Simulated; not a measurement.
# BClH₆Si₂: trial inputs and their diagnosis

Aim: try 3 inputs for BClH₆Si₂ as typed, read how each ends, and find what has to change.

The runs use an electronic-structure code, Gaussian basis; the settings change from run to run.

## 1. The relaxed structure

An earlier PBE0-D4 in a triple-zeta def2 set relaxation fixed the geometry.

SMILES `B[SiH]([SiH3])Cl`, 10 atoms, charge 0, spin multiplicity 1.

Atoms are counted from 1 here; the program's logs count them from 0.

Bond lengths: B1–Si2 1.990 Å, B1–H5 1.193 Å, B1–H6 1.197 Å, Si2–Si3 2.353 Å, Si2–Cl4 2.073 Å, Si2–H7 1.489 Å, Si3–H8 1.486 Å, Si3–H9 1.486 Å, Si3–H10 1.488 Å. Angles: Si2–B1–H5 123.0°, Si2–B1–H6 118.3°, H5–B1–H6 118.6°, B1–Si2–Si3 107.4°, B1–Si2–Cl4 114.0°, B1–Si2–H7 112.2°, Si3–Si2–Cl4 107.5°, Si3–Si2–H7 108.3°, Cl4–Si2–H7 107.1°, Si2–Si3–H8 110.0°, Si2–Si3–H9 109.3°, Si2–Si3–H10 109.7°, H8–Si3–H9 109.3°, H8–Si3–H10 109.1°, H9–Si3–H10 109.5°.

## 2. Attempt 1

File in.yaml:

```yaml
crystal:
  periodic: [false, false, false]
  atoms:
    - {symbol: B, position_ang: [-2.510820, 3.183545, -1.373695]}
    - {symbol: Si, position_ang: [0.039470, -0.315945, -2.015136]}
    - {symbol: Si, position_ang: [1.882740, -1.759956, 2.600622]}
    - {symbol: Cl, position_ang: [-2.140868, -3.898708, -3.804955]}
    - {symbol: H, position_ang: [-5.133188, 3.067262, -1.417847]}
    - {symbol: H, position_ang: [-1.360685, 5.467373, -0.748007]}
    - {symbol: H, position_ang: [2.576887, 0.346820, -3.976865]}
    - {symbol: H, position_ang: [-0.591739, -2.400415, 4.640156]}
    - {symbol: H, position_ang: [3.709845, -4.447534, 2.242219]}
    - {symbol: H, position_ang: [3.711176, 0.644920, 3.859882]}
basis:
  gaussian: {orbitals: "6-31G*"}
magnetization: {spin_polarized: true, initial_magnetization: 0}
hamiltonian: {xc: {name: PBE}}
scf: {lower_state_search: light}
```

Launch:

```sh
$ dft run in.yaml --threads 2 --pin off --events-out ev --progress --plain --max-ram 4352MiB
```

The program printed:

```text
Functional definition: PBE
  name "PBE"
  cite "Perdew, Burke & Ernzerhof, Phys. Rev. Lett. 77, 3865 (1996) doi:10.1103/PhysRevLett.77.3865"
  parent pbe
  parameter kappa = 0.804
  parameter beta = 0.06672455060314922
  exchange = pbe_x(kappa = kappa, mu = beta*pi^2/3)
  correlation = pbe_c(beta = beta)
1048 factors; their error is unknown
mean field evaluation 1: about -28977.3373 eV, gradient 3.5e1 eV
mean field evaluation 2: about -28485.7644 eV, gradient 1.3e2 eV
mean field evaluation 4: about -28852.0472 eV, gradient 8.2e1 eV
mean field evaluation 8: about -29004.1587 eV, gradient 5.2e0 eV
mean field evaluation 16: about -29004.7565 eV, gradient 6.6e-2 eV
mean field evaluation 32: about -29007.3543 eV, gradient 3.7e-2 eV
mean field evaluation 64: about -29007.3213 eV, gradient 1.4e-1 eV
mean field evaluation 96: about -29007.0101 eV, gradient 1.6e-2 eV
mean field evaluation 128: about -29002.4616 eV, gradient 1.8e1 eV
mean field evaluation 160: about -29007.3505 eV, gradient 9.3e-2 eV
mean field evaluation 192: about -29005.3596 eV, gradient 3.0e0 eV
mean field evaluation 224: about -29006.6082 eV, gradient 4.1e0 eV
mean field evaluation 256: about -29007.3081 eV, gradient 1.1e-1 eV
mean field evaluation 288: about -29007.3130 eV, gradient 3.8e-2 eV
mean field -29007.35485405 eV, -1066.0006289950 hartree, gradient 2.6e-6 eV, S^2 4.551570; 12 other end points of the search recorded, 0 dependent functions left out
reference -29007.35494178 eV, -1066.0006322191 hartree; 28, 28 occupied and 56, 56 virtual orbitals, 1048 factors
Total energy: -29007.35494178 eV, -1066.0006322191 hartree
```

Wall time 28 s (2 threads of Arm Neoverse V2, shared host).

What is wrong: The run converged, but a converged run isn't a right one. The geometry is stretched to more than twice its size. The shortest distance is 2.63 Å (B1–H5), against 1.19 Å in the relaxed molecule. Its energy is no property of the relaxed molecule. To mend it, use the relaxed coordinates.

## 3. Attempt 2

File in.yaml:

```yaml
crystal:
  periodic: [true, true, true]
  atoms:
    - {symbol: B, position_ang: [-1.141282, 1.447066, -0.624407]}
    - {symbol: Si, position_ang: [0.017941, -0.143611, -0.915971]}
    - {symbol: Si, position_ang: [0.855791, -0.799980, 1.182101]}
    - {symbol: Cl, position_ang: [-0.973122, -1.772140, -1.729525]}
    - {symbol: H, position_ang: [-2.333267, 1.394210, -0.644476]}
    - {symbol: H, position_ang: [-0.618493, 2.485169, -0.340003]}
    - {symbol: H, position_ang: [1.171312, 0.157645, -1.807666]}
    - {symbol: H, position_ang: [-0.268972, -1.091098, 2.109162]}
    - {symbol: H, position_ang: [1.686293, -2.021606, 1.019191]}
    - {symbol: H, position_ang: [1.686898, 0.293145, 1.754492]}
basis:
  gaussian: {orbitals: def2-TZVP}
hamiltonian: {xc: {name: revPBE0}, dispersion: d4}
```

The command is unchanged.

The program printed:

```text
Error: YAML parse error: error: line 2 column 3: crystal: missing field `lattice` (a structure is typed as `lattice` and `atoms`, a molecule's as `atoms` in Å alone, or read from a run's directory, `checkpoint`)
 --> <input>:2:3
  |
1 | crystal:
2 |   periodic: [true, true, true]
  |   ^ crystal: missing field `lattice` (a structure is typed as `lattice` and `atoms`, a molecule's as `atoms` in Å alone, or read from a run's directory, `checkpoint`)
3 |   atoms:
4 |     - {symbol: B, position_ang: [-1.141282, 1.447066, -0.624407]}
  |
```

Run time: 0.05 s. Hardware: 2 threads of Arm Neoverse V2, shared host.

**Diagnosis.** Refused before any calculation. The molecule is marked periodic without a cell. Cure: set periodic to false, or give a lattice.

## 4. Attempt 3

File in.yaml:

```yaml
crystal:
  periodic: [false, false, false]
  atoms:
    - {symbol: B, position_ang: [-1.141282, 1.447066, -0.624407]}
    - {symbol: Si, position_ang: [0.017941, -0.143611, -0.915971]}
    - {symbol: Si, position_ang: [0.855791, -0.799980, 1.182101]}
    - {symbol: Cl, position_ang: [-0.973122, -1.772140, -1.729525]}
    - {symbol: H, position_ang: [-2.333267, 1.394210, -0.644476]}
    - {symbol: H, position_ang: [-0.618493, 2.485169, -0.340003]}
    - {symbol: H, position_ang: [1.171312, 0.157645, -1.807666]}
    - {symbol: Xx, position_ang: [-0.268972, -1.091098, 2.109162]}
    - {symbol: H, position_ang: [1.686293, -2.021606, 1.019191]}
    - {symbol: H, position_ang: [1.686898, 0.293145, 1.754492]}
basis:
  gaussian: {orbitals: def2-TZVPD}
hamiltonian: {xc: {name: PBEsol}}
output: {forces: true}
```

The command is unchanged.

The program printed:

```text
Error: YAML parse error: error: line 11 column 16: `Xx` is not an element symbol (H … Og, case-exact)
  --> <input>:11:16
   |
 9 |     - {symbol: H, position_ang: [-0.618493, 2.485169, -0.340003]}
10 |     - {symbol: H, position_ang: [1.171312, 0.157645, -1.807666]}
11 |     - {symbol: Xx, position_ang: [-0.268972, -1.091098, 2.109162]}
   |                ^ `Xx` is not an element symbol (H … Og, case-exact)
12 |     - {symbol: H, position_ang: [1.686293, -2.021606, 1.019191]}
13 |     - {symbol: H, position_ang: [1.686898, 0.293145, 1.754492]}
   |
```

Run time: 0.05 s. Hardware: 2 threads of Arm Neoverse V2, shared host.

**Diagnosis.** The program refused the input. An element symbol is wrong. Fix: correct the symbol.

## 5. How the tries ended

```
attempt              level      ended                                                  cause    time
      1         PBE/6-31G*  converged  the geometry is stretched to more than twice its size    28 s
      2  revPBE0/def2-TZVP    refused         the molecule is marked periodic without a cell  0.05 s
      3  PBEsol/def2-TZVPD    refused                             an element symbol is wrong  0.05 s
```

In words: 1 converged, 2 refused. A refusal costs next to no computing time. The dangerous case is the input that converges on a wrong geometry, charge, spin, basis or grid: often only a look at the input shows it.
